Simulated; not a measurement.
**H8InNSi2: a spread of methods and bases**

How do the results and run time of H8InNSi2 respond when the settings are drawn wide?

Computed with an electronic-structure code, Gaussian basis. Level: the settings change from run to run.

### 1 The molecule

The structure was relaxed beforehand with PBE0-D4 in a triple-zeta def2 set. In takes a core potential in def2 sets; no spin-orbit term is included.

12 atoms, charge 0, spin multiplicity 1.

Atoms are counted from 1 here; the program's logs count them from 0.

Bond lengths: N1–Si2 1.739 Å, N1–H5 1.009 Å, N1–H6 1.009 Å, Si2–Si3 2.342 Å, Si2–In4 2.593 Å, Si2–H7 1.494 Å, Si3–H8 1.492 Å, Si3–H9 1.488 Å, Si3–H10 1.490 Å, In4–H11 1.735 Å, In4–H12 1.737 Å. Angles: Si2–N1–H5 118.0°, Si2–N1–H6 118.2°, H5–N1–H6 109.7°, N1–Si2–Si3 108.3°, N1–Si2–In4 118.4°, N1–Si2–H7 106.2°, Si3–Si2–In4 108.4°, Si3–Si2–H7 107.6°, In4–Si2–H7 107.4°, Si2–Si3–H8 109.6°, Si2–Si3–H9 113.0°, Si2–Si3–H10 109.3°, H8–Si3–H9 108.1°, H8–Si3–H10 107.6°, H9–Si3–H10 109.1°, Si2–In4–H11 122.3°, Si2–In4–H12 121.5°, H11–In4–H12 116.2°.

### 2 B3LYP5/def2-TZVPD

This run has charge +1, multiplicity 2, relativity set to none, the search for lower states set to light.

in.yaml

```yaml
crystal:
  periodic: [false, false, false]
  atoms:
    - {symbol: N, position_ang: [-2.025349, -0.052752, -0.222953]}
    - {symbol: Si, position_ang: [-0.328372, -0.256719, -0.542777]}
    - {symbol: Si, position_ang: [0.630192, -1.392272, 1.268010]}
    - {symbol: In, position_ang: [1.098086, 1.852570, -1.032513]}
    - {symbol: H, position_ang: [-2.625633, 0.200465, -0.993331]}
    - {symbol: H, position_ang: [-2.296145, 0.461278, 0.601666]}
    - {symbol: H, position_ang: [-0.232669, -1.148627, -1.737248]}
    - {symbol: H, position_ang: [0.470141, -0.581599, 2.509727]}
    - {symbol: H, position_ang: [0.018693, -2.728068, 1.506597]}
    - {symbol: H, position_ang: [2.089900, -1.561706, 1.024778]}
    - {symbol: H, position_ang: [2.751336, 1.755356, -1.548599]}
    - {symbol: H, position_ang: [0.449830, 3.452074, -0.833359]}
basis:
  gaussian: {orbitals: def2-TZVPD}
total_charge: 1
magnetization: {spin_polarized: true, initial_magnetization: 1}
hamiltonian: {xc: {name: B3LYP5}, pseudopotentials: {relativity: none}}
scf: {lower_state_search: light}
```

On the command line:

```sh
$ dft run in.yaml --threads 4 --pin off --events-out ev --progress --plain --max-ram 10444MiB
```

What it wrote:

```text
Functional definition: B3LYP5
  name "B3LYP5"
  cite "Stephens, Devlin, Chabalowski & Frisch, J. Phys. Chem. 98, 11623 (1994) doi:10.1021/j100096a001"
  cite "Becke, Phys. Rev. A 38, 3098 (1988) doi:10.1103/PhysRevA.38.3098"
  cite "Lee, Yang & Parr, Phys. Rev. B 37, 785 (1988) doi:10.1103/PhysRevB.37.785"
  cite "Vosko, Wilk & Nusair, Can. J. Phys. 58, 1200 (1980) doi:10.1139/p80-159"
  parameter a0 = 0.2
  parameter ax = 0.72
  parameter ac = 0.81
  exchange = (1 - a0 - ax)*slater_x + ax*b88_x + a0*exact_x
  correlation = (1 - ac)*vwn5_c + ac*lyp_c
1671 factors; their error is unknown
mean field evaluation 1: about -22522.0124 eV, gradient 6.2e1 eV
mean field evaluation 2: about -22388.7263 eV, gradient 1.2e2 eV
mean field evaluation 4: about -22537.4646 eV, gradient 1.6e1 eV
mean field evaluation 8: about -22539.3438 eV, gradient 4.7e-1 eV
mean field evaluation 16: about -22539.3793 eV, gradient 4.3e-3 eV
mean field -22539.37929331 eV, -828.3069112893 hartree, gradient 6.8e-5 eV, S^2 0.756851; 0 other end points of the search recorded, 0 dependent functions left out
reference -22539.37965017 eV, -828.3069244036 hartree; 32, 31 occupied and 219, 220 virtual orbitals, 1671 factors
Total energy: -22539.37965017 eV, -828.3069244036 hartree
```

Wall time 10 s (4 threads of Arm Neoverse V2, shared host); peak memory 1.1 GiB.

⟨S²⟩ 0.757.

### 3 BLYP/def2-SVPD

This run has atoms shaken by 0.03 Å, a point charge of 0.50 e beside it.

in.yaml

```yaml
crystal:
  periodic: [false, false, false]
  atoms:
    - {symbol: N, position_ang: [-2.004722, -0.032317, -0.190781]}
    - {symbol: Si, position_ang: [-0.327830, -0.263906, -0.581137]}
    - {symbol: Si, position_ang: [0.602774, -1.402030, 1.310556]}
    - {symbol: In, position_ang: [1.070834, 1.855909, -1.046826]}
    - {symbol: H, position_ang: [-2.607100, 0.160366, -1.027988]}
    - {symbol: H, position_ang: [-2.296295, 0.467948, 0.651044]}
    - {symbol: H, position_ang: [-0.202885, -1.144275, -1.781541]}
    - {symbol: H, position_ang: [0.420483, -0.578055, 2.544339]}
    - {symbol: H, position_ang: [0.056560, -2.741118, 1.526589]}
    - {symbol: H, position_ang: [2.099295, -1.538905, 1.061191]}
    - {symbol: H, position_ang: [2.736527, 1.754782, -1.511565]}
    - {symbol: H, position_ang: [0.421198, 3.370816, -0.770569]}
basis:
  gaussian: {orbitals: def2-SVPD, point_charges: [{charge: 0.50, position_ang: [7.126, 0.334, -0.932]}]}
hamiltonian: {xc: {name: BLYP}}
```

Launched as before.

What it wrote:

```text
Functional definition: BLYP
  name "BLYP"
  cite "Becke, Phys. Rev. A 38, 3098 (1988) doi:10.1103/PhysRevA.38.3098"
  cite "Lee, Yang & Parr, Phys. Rev. B 37, 785 (1988) doi:10.1103/PhysRevB.37.785"
  parameter beta = 0.0042
  parameter a = 0.04918
  parameter b = 0.132
  parameter c = 0.2533
  parameter d = 0.349
  exchange = b88_x(beta = beta)
  correlation = lyp_c(a = a, b = b, c = c, d = d)
1496 factors; their error is unknown
mean field evaluation 1: about -22531.1799 eV, gradient 6.6e1 eV
mean field evaluation 2: about -22462.5791 eV, gradient 1.4e2 eV
mean field evaluation 4: about -22540.2306 eV, gradient 1.2e1 eV
mean field evaluation 8: about -22540.7172 eV, gradient 3.4e-1 eV
mean field evaluation 16: about -22540.6825 eV, gradient 2.8e-4 eV
mean field -22540.68251924 eV, -828.3548039586 hartree, gradient 2.2e-5 eV, S^2 0.000000; 0 other end points of the search recorded, 0 dependent functions left out
reference -22540.68298565 eV, -828.3548210990 hartree; 32, 32 occupied and 132, 132 virtual orbitals, 1496 factors
Total energy: -22540.68298565 eV, -828.3548210990 hartree
```

It took 2.2 s on 4 threads of Arm Neoverse V2, shared host.

### 4 wB97/x2c-TZVPPall

Options: a grid of angular degree 23.

in.yaml

```yaml
crystal:
  periodic: [false, false, false]
  atoms:
    - {symbol: N, position_ang: [-2.025349, -0.052752, -0.222953]}
    - {symbol: Si, position_ang: [-0.328372, -0.256719, -0.542777]}
    - {symbol: Si, position_ang: [0.630192, -1.392272, 1.268010]}
    - {symbol: In, position_ang: [1.098086, 1.852570, -1.032513]}
    - {symbol: H, position_ang: [-2.625633, 0.200465, -0.993331]}
    - {symbol: H, position_ang: [-2.296145, 0.461278, 0.601666]}
    - {symbol: H, position_ang: [-0.232669, -1.148627, -1.737248]}
    - {symbol: H, position_ang: [0.470141, -0.581599, 2.509727]}
    - {symbol: H, position_ang: [0.018693, -2.728068, 1.506597]}
    - {symbol: H, position_ang: [2.089900, -1.561706, 1.024778]}
    - {symbol: H, position_ang: [2.751336, 1.755356, -1.548599]}
    - {symbol: H, position_ang: [0.449830, 3.452074, -0.833359]}
basis:
  gaussian: {orbitals: x2c-TZVPPall, final_grid: {core_spheres: 8, valence_spheres: 7, degree: 23}}
hamiltonian: {xc: {name: wB97}}
output: {forces: true}
```

The command is unchanged.

What it wrote:

```text
Functional definition: wB97
  name "wB97"
  cite "Chai & Head-Gordon, J. Chem. Phys. 128, 084106 (2008) doi:10.1063/1.2834918"
  cite "Becke, J. Chem. Phys. 107, 8554 (1997) doi:10.1063/1.475007"
  parameter omega = 0.4/bohr
  parameter cx1 = 1.13116
  parameter cx2 = -2.74915
  parameter cx3 = 12.0900
  parameter cx4 = -5.71642
  parameter css1 = -2.55352
  parameter css2 = 11.8926
  parameter css3 = -26.9452
  parameter css4 = 17.0927
  parameter cos1 = 3.99051
  parameter cos2 = -17.0066
  parameter cos3 = 1.07292
  parameter cos4 = 8.88211
  # The coefficients of nought are those of the uniform gas.
  exchange = spin_sum(e_x_unif_sr(omega)*poly(b97_u_x, 1, cx1, cx2, cx3, cx4)) + exact_x_lr(omega)
  correlation = spin_sum(e_c_pw_same_spin*poly(b97_u_same, 1, css1, css2, css3, css4))
      + integral(e_c_pw_opposite_spin*poly(b97_u_opposite, 1, cos1, cos2, cos3, cos4))
1784 factors; their error is unknown
543 factors; integrals over basis functions are off by at most 5.1e-5 eV
mean field evaluation 1: about -177452.0410 eV, gradient 4.7e1 eV
mean field evaluation 2: about -177452.6403 eV, gradient 4.5e1 eV
mean field evaluation 4: about -177456.5660 eV, gradient 6.8e-1 eV
mean field evaluation 8: about -177456.5354 eV, gradient 2.6e-1 eV
mean field evaluation 16: about -177456.5355 eV, gradient 3.9e-5 eV
mean field -177456.53545836 eV, -6521.4073937348 hartree, gradient 4.9e-5 eV, S^2 0.000000; 0 other end points of the search recorded, 0 dependent functions left out
the calculation of the forces begins
reference -177456.53544200 eV, -6521.4073931335 hartree; 46, 46 occupied and 241, 241 virtual orbitals, 1784 factors
Total energy: -177456.53544200 eV, -6521.4073931335 hartree
Relativity: scalar
Atom 0 at    -2.025349    -0.052752    -0.222953 Å, force    -0.083897     0.100503    -0.001215 eV/Å
Atom 1 at    -0.328372    -0.256719    -0.542777 Å, force     0.170491    -0.095025    -0.064048 eV/Å
Atom 2 at     0.630192    -1.392272     1.268010 Å, force     0.018441    -0.032951     0.041873 eV/Å
Atom 3 at     1.098086     1.852570    -1.032513 Å, force     0.010422     0.049572     0.006065 eV/Å
Atom 4 at    -2.625633     0.200465    -0.993331 Å, force     0.007013    -0.014540     0.060794 eV/Å
Atom 5 at    -2.296145     0.461278     0.601666 Å, force    -0.017767    -0.026847    -0.040233 eV/Å
Atom 6 at    -0.232669    -1.148627    -1.737248 Å, force     0.005537     0.058816     0.068934 eV/Å
Atom 7 at     0.470141    -0.581599     2.509727 Å, force     0.007628    -0.043232    -0.071922 eV/Å
Atom 8 at     0.018693    -2.728068     1.506597 Å, force     0.036953     0.096952    -0.027393 eV/Å
Atom 9 at     2.089900    -1.561706     1.024778 Å, force    -0.080426     0.011864     0.013385 eV/Å
Atom 10 at     2.751336     1.755356    -1.548599 Å, force    -0.116829    -0.001543     0.033185 eV/Å
Atom 11 at     0.449830     3.452074    -0.833359 Å, force     0.042435    -0.103570    -0.019426 eV/Å
Dipole moment:    -0.280758     0.104343    -0.039272 e Å
```

It took 4.7 s on 4 threads of Arm Neoverse V2, shared host; peak memory 0.73 GiB.

Largest force 0.205 eV/Å, dipole 1.45 D.

### 5 HSE06/STO-3G

Options: D3(BJ) dispersion.

Changes to in.yaml since step 4:

```diff
@@ -16,4 +16,4 @@
 basis:
-  gaussian: {orbitals: x2c-TZVPPall, final_grid: {core_spheres: 8, valence_spheres: 7, degree: 23}}
-hamiltonian: {xc: {name: wB97}}
+  gaussian: {orbitals: STO-3G}
+hamiltonian: {xc: {name: HSE06}, dispersion: d3bj}
 output: {forces: true}
```

The command is unchanged.

What it wrote:

```text
Functional definition: HSE06
  name "HSE06"
  cite "Heyd, Scuseria & Ernzerhof, J. Chem. Phys. 118, 8207 (2003) doi:10.1063/1.1564060"
  cite "Krukau, Vydrov, Izmaylov & Scuseria, J. Chem. Phys. 125, 224106 (2006) doi:10.1063/1.2404663"
  cite "Heyd & Scuseria, J. Chem. Phys. 120, 7274 (2004) doi:10.1063/1.1668634"
  cite "Ernzerhof & Perdew, J. Chem. Phys. 109, 3313 (1998) doi:10.1063/1.476928"
  cite "Perdew, Burke & Ernzerhof, Phys. Rev. Lett. 77, 3865 (1996) doi:10.1103/PhysRevLett.77.3865"
  parent pbe
  parameter a = 0.25
  parameter omega = 0.11/bohr
  # The whole range is PBE's own exchange, as in plane waves. The composition of these papers is wPBEh.
  exchange = pbe_x - a*pbe_x_sr(omega) + a*exact_x_sr(omega)
  correlation = pbe_c
731 factors; integrals over basis functions are off by at most 8.6e-5 eV
92 factors; integrals over basis functions are off by at most 2.2e-7 eV
mean field evaluation 1: about -171848.3436 eV, gradient 2.5e1 eV
mean field evaluation 2: about -171848.3996 eV, gradient 2.6e1 eV
mean field evaluation 4: about -171850.5813 eV, gradient 6.1e-1 eV
mean field evaluation 8: about -171850.5279 eV, gradient 8.7e-3 eV
mean field -171850.52789459 eV, -6315.3904156545 hartree, gradient 3.9e-5 eV, S^2 0.000000; 0 other end points of the search recorded, 0 dependent functions left out
the calculation of the forces begins
reference -171850.52792289 eV, -6315.3904166946 hartree; 46, 46 occupied and 12, 12 virtual orbitals, 731 factors
Total energy: -171850.76225231 eV, -6315.3990281419 hartree
Atom 0 at    -2.025349    -0.052752    -0.222953 Å, force     0.727437    -1.422895     0.020354 eV/Å
Atom 1 at    -0.328372    -0.256719    -0.542777 Å, force     1.852742    -0.107197    -0.099665 eV/Å
Atom 2 at     0.630192    -1.392272     1.268010 Å, force    -0.218583     0.249562    -0.191282 eV/Å
Atom 3 at     1.098086     1.852570    -1.032513 Å, force     0.652053     1.045710    -0.222463 eV/Å
Atom 4 at    -2.625633     0.200465    -0.993331 Å, force    -0.773900     0.461730    -0.995337 eV/Å
Atom 5 at    -2.296145     0.461278     0.601666 Å, force    -0.347919     0.802418     1.014998 eV/Å
Atom 6 at    -0.232669    -1.148627    -1.737248 Å, force    -0.231044     0.542169     0.815943 eV/Å
Atom 7 at     0.470141    -0.581599     2.509727 Å, force     0.173612    -0.660954    -0.875241 eV/Å
Atom 8 at     0.018693    -2.728068     1.506597 Å, force     0.499028     0.919667    -0.127324 eV/Å
Atom 9 at     2.089900    -1.561706     1.024778 Å, force    -1.050514     0.064773     0.245125 eV/Å
Atom 10 at     2.751336     1.755356    -1.548599 Å, force    -2.024561     0.044160     0.636998 eV/Å
Atom 11 at     0.449830     3.452074    -0.833359 Å, force     0.741651    -1.939143    -0.222107 eV/Å
Dipole moment:    -0.087281     0.203906    -0.074173 e Å
```

It took 1.1 s on 4 threads of Arm Neoverse V2, shared host.

Largest force 2.123 eV/Å, dipole 1.12 D.

(Continued in part 2 of 2.)
